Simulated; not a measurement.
# GeH₁₂O₄Si₄: one molecule under many settings, part 2 of 2

Gaussian basis; the settings change from run to run. The steps go on from the part before.

## (8) wB97M-V/def2-mTZVPP

This run has multiplicity 3, atoms shaken by 0.03 Å, the search for lower states set to off.

in.yaml

```yaml
crystal:
  periodic: [false, false, false]
  atoms:
    - {symbol: Si, position_ang: [-0.014525, -2.792887, 1.500344]}
    - {symbol: O, position_ang: [0.585967, -1.229504, 1.089948]}
    - {symbol: Ge, position_ang: [-0.017133, -0.012772, -0.020421]}
    - {symbol: O, position_ang: [1.344287, 0.606642, -0.973038]}
    - {symbol: Si, position_ang: [2.868536, 0.027648, -1.165394]}
    - {symbol: O, position_ang: [-0.735753, 1.321129, 0.886236]}
    - {symbol: Si, position_ang: [-0.213651, 2.844969, 1.182425]}
    - {symbol: O, position_ang: [-1.254897, -0.695685, -1.015704]}
    - {symbol: Si, position_ang: [-2.706057, -0.163025, -1.471725]}
    - {symbol: H, position_ang: [0.252993, -3.646139, 0.383147]}
    - {symbol: H, position_ang: [0.760104, -3.214089, 2.648061]}
    - {symbol: H, position_ang: [-1.434092, -2.716597, 1.745321]}
    - {symbol: H, position_ang: [3.732304, 0.325193, -0.011012]}
    - {symbol: H, position_ang: [2.849572, -1.406421, -1.476683]}
    - {symbol: H, position_ang: [3.454630, 0.847735, -2.343032]}
    - {symbol: H, position_ang: [1.216201, 2.794682, 1.698077]}
    - {symbol: H, position_ang: [-1.091607, 3.395392, 2.268120]}
    - {symbol: H, position_ang: [-0.285379, 3.697330, -0.023737]}
    - {symbol: H, position_ang: [-2.681382, 1.200578, -1.929378]}
    - {symbol: H, position_ang: [-3.122350, -1.085531, -2.693443]}
    - {symbol: H, position_ang: [-3.692942, -0.313168, -0.371575]}
basis:
  gaussian: {orbitals: def2-mTZVPP}
magnetization: {spin_polarized: true, initial_magnetization: 2}
hamiltonian: {xc: {name: wB97M-V}}
scf: {lower_state_search: off}
```

The run is started by

```bash
$ dft run in.yaml --threads 4 --pin off --events-out ev --progress --plain --max-ram 66560MiB --backend cuda --devices 0, --max-vram 37GiB
```

The program printed, shortened:

```text
Functional definition: wB97M-V
  name "wB97M-V"
  cite "Mardirossian & Head-Gordon, J. Chem. Phys. 144, 214110 (2016) doi:10.1063/1.4952647"
  cite "Becke, J. Chem. Phys. 107, 8554 (1997) doi:10.1063/1.475007"
  cite "Vydrov & Van Voorhis, J. Chem. Phys. 133, 244103 (2010) doi:10.1063/1.3521275"
  # Of w^i u^j: cxij and so on, Table III.
[...]
  gx(w, u) = 1 - cx + cx01*u + cx10*w
  gss(w, u) = css00 + css04*u^4 + css10*w + css20*w^2 + css43*w^4*u^3
  gos(w, u) = cos00 + cos10*w + (cos20 + cos21*u)*w^2 + (cos60 + cos61*u)*w^6
[...]
      + integral(e_c_pw_mod_opposite_spin*gos(b97_w_opposite, b97_u_opposite)) + vv10(b, c)
[...]
2657 factors; their error is unknown
856 factors; integrals over basis functions are off by at most 3.1e-6 eV
[...]
mean field -96407.07855059 eV, -3542.8947896693 hartree, gradient 2.6e-6 eV, S^2 2.010938; 0 other end points of the search recorded, 0 dependent functions left out
reference -96407.07864214 eV, -3542.8947930335 hartree; 67, 65 occupied and 233, 235 virtual orbitals, 2657 factors
Total energy: -96407.07864214 eV, -3542.8947930335 hartree
Checks for a lower state left out: stability, starts, cluster_reference, orbital_swaps, neighbouring_geometries, increment
```

It took 25 s on 1 × H100 (card shared with other runs) with 4 threads of AMD EPYC 7R13, shared host; peak host memory 1 GiB.

⟨S²⟩ 2.011.

## (9) SPW92/cc-pVDZ

This run has a grid of angular degree 23, the search for lower states set to light.

in.yaml

```yaml
crystal:
  periodic: [false, false, false]
  atoms:
    - {symbol: Si, position_ang: [0.023987, -2.729716, 1.488702]}
    - {symbol: O, position_ang: [0.578219, -1.232138, 1.079735]}
    - {symbol: Ge, position_ang: [-0.006325, 0.000083, 0.001736]}
    - {symbol: O, position_ang: [1.330884, 0.597660, -0.934671]}
    - {symbol: Si, position_ang: [2.865826, 0.052185, -1.186765]}
    - {symbol: O, position_ang: [-0.703958, 1.326884, 0.882080]}
    - {symbol: Si, position_ang: [-0.191735, 2.859397, 1.207825]}
    - {symbol: O, position_ang: [-1.230528, -0.692099, -1.020194]}
    - {symbol: Si, position_ang: [-2.721764, -0.179713, -1.500661]}
    - {symbol: H, position_ang: [0.261997, -3.690076, 0.381377]}
    - {symbol: H, position_ang: [0.775858, -3.155694, 2.692928]}
    - {symbol: H, position_ang: [-1.430187, -2.683849, 1.790891]}
    - {symbol: H, position_ang: [3.702196, 0.284476, 0.018074]}
    - {symbol: H, position_ang: [2.858719, -1.399609, -1.503457]}
    - {symbol: H, position_ang: [3.413837, 0.815477, -2.333063]}
    - {symbol: H, position_ang: [1.218745, 2.850252, 1.675300]}
    - {symbol: H, position_ang: [-1.072570, 3.393100, 2.273759]}
    - {symbol: H, position_ang: [-0.298037, 3.709514, -0.005055]}
    - {symbol: H, position_ang: [-2.667247, 1.234594, -1.953216]}
    - {symbol: H, position_ang: [-3.138472, -1.052585, -2.623768]}
    - {symbol: H, position_ang: [-3.694144, -0.297543, -0.384557]}
basis:
  gaussian: {orbitals: cc-pVDZ, final_grid: {core_spheres: 8, valence_spheres: 7, degree: 23}}
hamiltonian: {xc: {name: SPW92}}
scf: {lower_state_search: light}
output: {forces: true}
```

The run is started by

```bash
$ dft run in.yaml --threads 4 --pin off --events-out ev --progress --plain --max-ram 66560MiB --backend cpu
```

The program printed, shortened:

```text
Functional definition: SPW92
  name "SPW92"
  cite "Dirac, Proc. Camb. Phil. Soc. 26, 376 (1930) doi:10.1017/S0305004100016108"
  cite "Slater, Phys. Rev. 81, 385 (1951) doi:10.1103/PhysRev.81.385"
  cite "Perdew & Wang, Phys. Rev. B 45, 13244 (1992) doi:10.1103/PhysRevB.45.13244"
[...]
2563 factors; their error is unknown
[...]
mean field -96143.08520775 eV, -3533.1932132609 hartree, gradient 2.3e-5 eV, S^2 0.000000; 0 other end points of the search recorded, 0 dependent functions left out
[...]
reference -96143.08525221 eV, -3533.1932148947 hartree; 66, 66 occupied and 149, 149 virtual orbitals, 2563 factors
Total energy: -96143.08525221 eV, -3533.1932148947 hartree
Atom 0 at     0.023987    -2.729716     1.488702 Å, force    -0.408019    -0.819573     0.131590 eV/Å
Atom 1 at     0.578219    -1.232138     1.079735 Å, force     0.723292     0.943556    -0.027930 eV/Å
[...]
Atom 11 at    -1.430187    -2.683849     1.790891 Å, force    -0.450707    -0.001304     0.106259 eV/Å
Atom 12 at     3.702196     0.284476     0.018074 Å, force     0.271185     0.076235     0.368156 eV/Å
Atom 13 at     2.858719    -1.399609    -1.503457 Å, force     0.014630    -0.449762    -0.109067 eV/Å
Atom 14 at     3.413837     0.815477    -2.333063 Å, force     0.136191     0.250253    -0.351720 eV/Å
Atom 15 at     1.218745     2.850252     1.675300 Å, force     0.435830     0.013903     0.155922 eV/Å
Atom 16 at    -1.072570     3.393100     2.273759 Å, force    -0.286226     0.131925     0.324973 eV/Å
Atom 17 at    -0.298037     3.709514    -0.005055 Å, force    -0.037860     0.275385    -0.371093 eV/Å
Atom 18 at    -2.667247     1.234594    -1.953216 Å, force     0.001483     0.437136    -0.152959 eV/Å
Atom 19 at    -3.138472    -1.052585    -2.623768 Å, force    -0.096317    -0.283745    -0.339359 eV/Å
Atom 20 at    -3.694144    -0.297543    -0.384557 Å, force    -0.312561    -0.041323     0.339775 eV/Å
Dipole moment:     0.000097     0.000177     0.000213 e Å
```

It took 2.3 s on 4 threads of AMD EPYC 7R13, shared host; peak memory 0.47 GiB.

Largest force 1.190 eV/Å, dipole 0.00 D.

## (10) HSE06/x2c-TZVPPall

Set apart from the defaults: atoms shaken by 0.08 Å, D4 dispersion.

in.yaml

```yaml
crystal:
  periodic: [false, false, false]
  atoms:
    - {symbol: Si, position_ang: [0.030928, -2.759181, 1.440141]}
    - {symbol: O, position_ang: [0.581965, -1.194033, 1.071735]}
    - {symbol: Ge, position_ang: [-0.108792, 0.033733, -0.138370]}
    - {symbol: O, position_ang: [1.326743, 0.465724, -0.923478]}
    - {symbol: Si, position_ang: [3.005899, 0.090563, -1.114610]}
    - {symbol: O, position_ang: [-0.617042, 1.392076, 0.865802]}
    - {symbol: Si, position_ang: [-0.397261, 2.827264, 1.222978]}
    - {symbol: O, position_ang: [-1.193373, -0.540558, -1.111733]}
    - {symbol: Si, position_ang: [-2.784543, -0.174618, -1.537422]}
    - {symbol: H, position_ang: [0.210313, -3.792419, 0.471861]}
    - {symbol: H, position_ang: [0.782793, -3.269935, 2.708532]}
    - {symbol: H, position_ang: [-1.538365, -2.683664, 1.733090]}
    - {symbol: H, position_ang: [3.621201, 0.209734, -0.059626]}
    - {symbol: H, position_ang: [2.940102, -1.372359, -1.463765]}
    - {symbol: H, position_ang: [3.392586, 0.844398, -2.177873]}
    - {symbol: H, position_ang: [1.112892, 2.801150, 1.686882]}
    - {symbol: H, position_ang: [-1.021397, 3.456616, 2.338522]}
    - {symbol: H, position_ang: [-0.202483, 3.688321, -0.047249]}
    - {symbol: H, position_ang: [-2.633391, 1.269910, -2.005416]}
    - {symbol: H, position_ang: [-3.153343, -0.989146, -2.518597]}
    - {symbol: H, position_ang: [-3.690118, -0.231879, -0.363788]}
basis:
  gaussian: {orbitals: x2c-TZVPPall}
hamiltonian: {xc: {name: HSE06}, dispersion: d4}
output: {forces: true}
```

The run is started by

```bash
$ dft run in.yaml --threads 4 --pin off --events-out ev --progress --plain --max-ram 66560MiB --backend cuda --devices 0, --max-vram 37GiB
```

The program printed, shortened:

```text
Functional definition: HSE06
  name "HSE06"
  cite "Heyd, Scuseria & Ernzerhof, J. Chem. Phys. 118, 8207 (2003) doi:10.1063/1.1564060"
  cite "Krukau, Vydrov, Izmaylov & Scuseria, J. Chem. Phys. 125, 224106 (2006) doi:10.1063/1.2404663"
  cite "Heyd & Scuseria, J. Chem. Phys. 120, 7274 (2004) doi:10.1063/1.1668634"
  cite "Ernzerhof & Perdew, J. Chem. Phys. 109, 3313 (1998) doi:10.1063/1.476928"
  cite "Perdew, Burke & Ernzerhof, Phys. Rev. Lett. 77, 3865 (1996) doi:10.1103/PhysRevLett.77.3865"
  parent pbe
[...]
  # The whole range is PBE's own exchange, as in plane waves. The composition of these papers is wPBEh.
[...]
2942 factors; their error is unknown
216 factors; integrals over basis functions are off by at most 4.5e-7 eV
[...]
Atom 11 at    -1.538365    -2.683664     1.733090 Å, force     1.446616    -0.099391    -0.232559 eV/Å
Atom 12 at     3.621201     0.209734    -0.059626 Å, force     4.237131     1.124097     7.003921 eV/Å
Atom 13 at     2.940102    -1.372359    -1.463765 Å, force     0.400746     0.269925    -0.083918 eV/Å
Atom 14 at     3.392586     0.844398    -2.177873 Å, force     1.063393     1.633884    -2.099910 eV/Å
Atom 15 at     1.112892     2.801150     1.686882 Å, force    -0.969287     0.358234    -0.060679 eV/Å
Atom 16 at    -1.021397     3.456616     2.338522 Å, force    -1.239797     0.276195     0.618625 eV/Å
Atom 17 at    -0.202483     3.688321    -0.047249 Å, force    -0.808336    -0.233157     0.734399 eV/Å
Atom 18 at    -2.633391     1.269910    -2.005416 Å, force    -0.427216    -0.631622     0.115520 eV/Å
Atom 19 at    -3.153343    -0.989146    -2.518597 Å, force    -1.055811    -2.424231    -2.781649 eV/Å
Atom 20 at    -3.690118    -0.231879    -0.363788 Å, force     0.068999    -0.105501    -0.025115 eV/Å
Dipole moment:    -0.387070    -0.173361    -0.450226 e Å
```

Wall time 18 s (1 × H100 (card shared with other runs) with 4 threads of AMD EPYC 7R13, shared host); peak host memory 1.4 GiB.

Largest force 9.470 eV/Å, dipole 2.97 D.

## (11) The runs in one table

```
               level  charge  multiplicity               geometry  functions  energy (eV)   time
     B3LYP/def2-TZVP       0             1                 shaken        392   -96424.695   16 s
   wB97/ANO-RCC-VTZP       0             1                 shaken        467   -97081.412  4 min
wB97X-V/x2c-TZVPPall       0             1                relaxed        508   -97077.011   23 s
   SPW92/aug-pcseg-2       0             1                 shaken        719   -96147.176   12 s
PBE-QIDH/def2-mTZVPP       0             3  relaxed, point charge        300   -96365.191   97 s
   rPW86-PBE/cc-pVDZ       0             1                 shaken        215   -96463.919   12 s
 wB97M-V/def2-mTZVPP       0             3                 shaken        300   -96407.079   25 s
       SPW92/cc-pVDZ       0             1                relaxed        215   -96143.085  2.3 s
  HSE06/x2c-TZVPPall       0             1                 shaken        508   -97055.251   18 s
```

## (12) Summary of results

What follows sums up all 2 parts.

| quantity | value |
| --- | --- |
| runs | 9 |
| quickest | SPW92/cc-pVDZ, 2.3 s |
| slowest | wB97/ANO-RCC-VTZP, 4 min |
| spread of total energies, same state and geometry | 933.9 eV |
| dipole, same state and geometry | 0.00 to 0.00 D |

What this shows: Run time spans a factor of 107, from SPW92/cc-pVDZ to wB97/ANO-RCC-VTZP. The jobs differ in tasks and options as well as level. Total energies at one charge and spin differ by 934 eV between levels, so only differences within one level mean anything. Some of these runs are scalar-relativistic and others not, which shifts the totals of all-electron atoms past neon by eV; core potentials, where a basis has them, take the core out of the total altogether. At the PBE0-D4/def2-TZVP geometry and in the same state, runs without warnings or point charges leave forces up to 1.19 eV/Å (SPW92/cc-pVDZ), against 17.2 eV/Å where the atoms were moved.
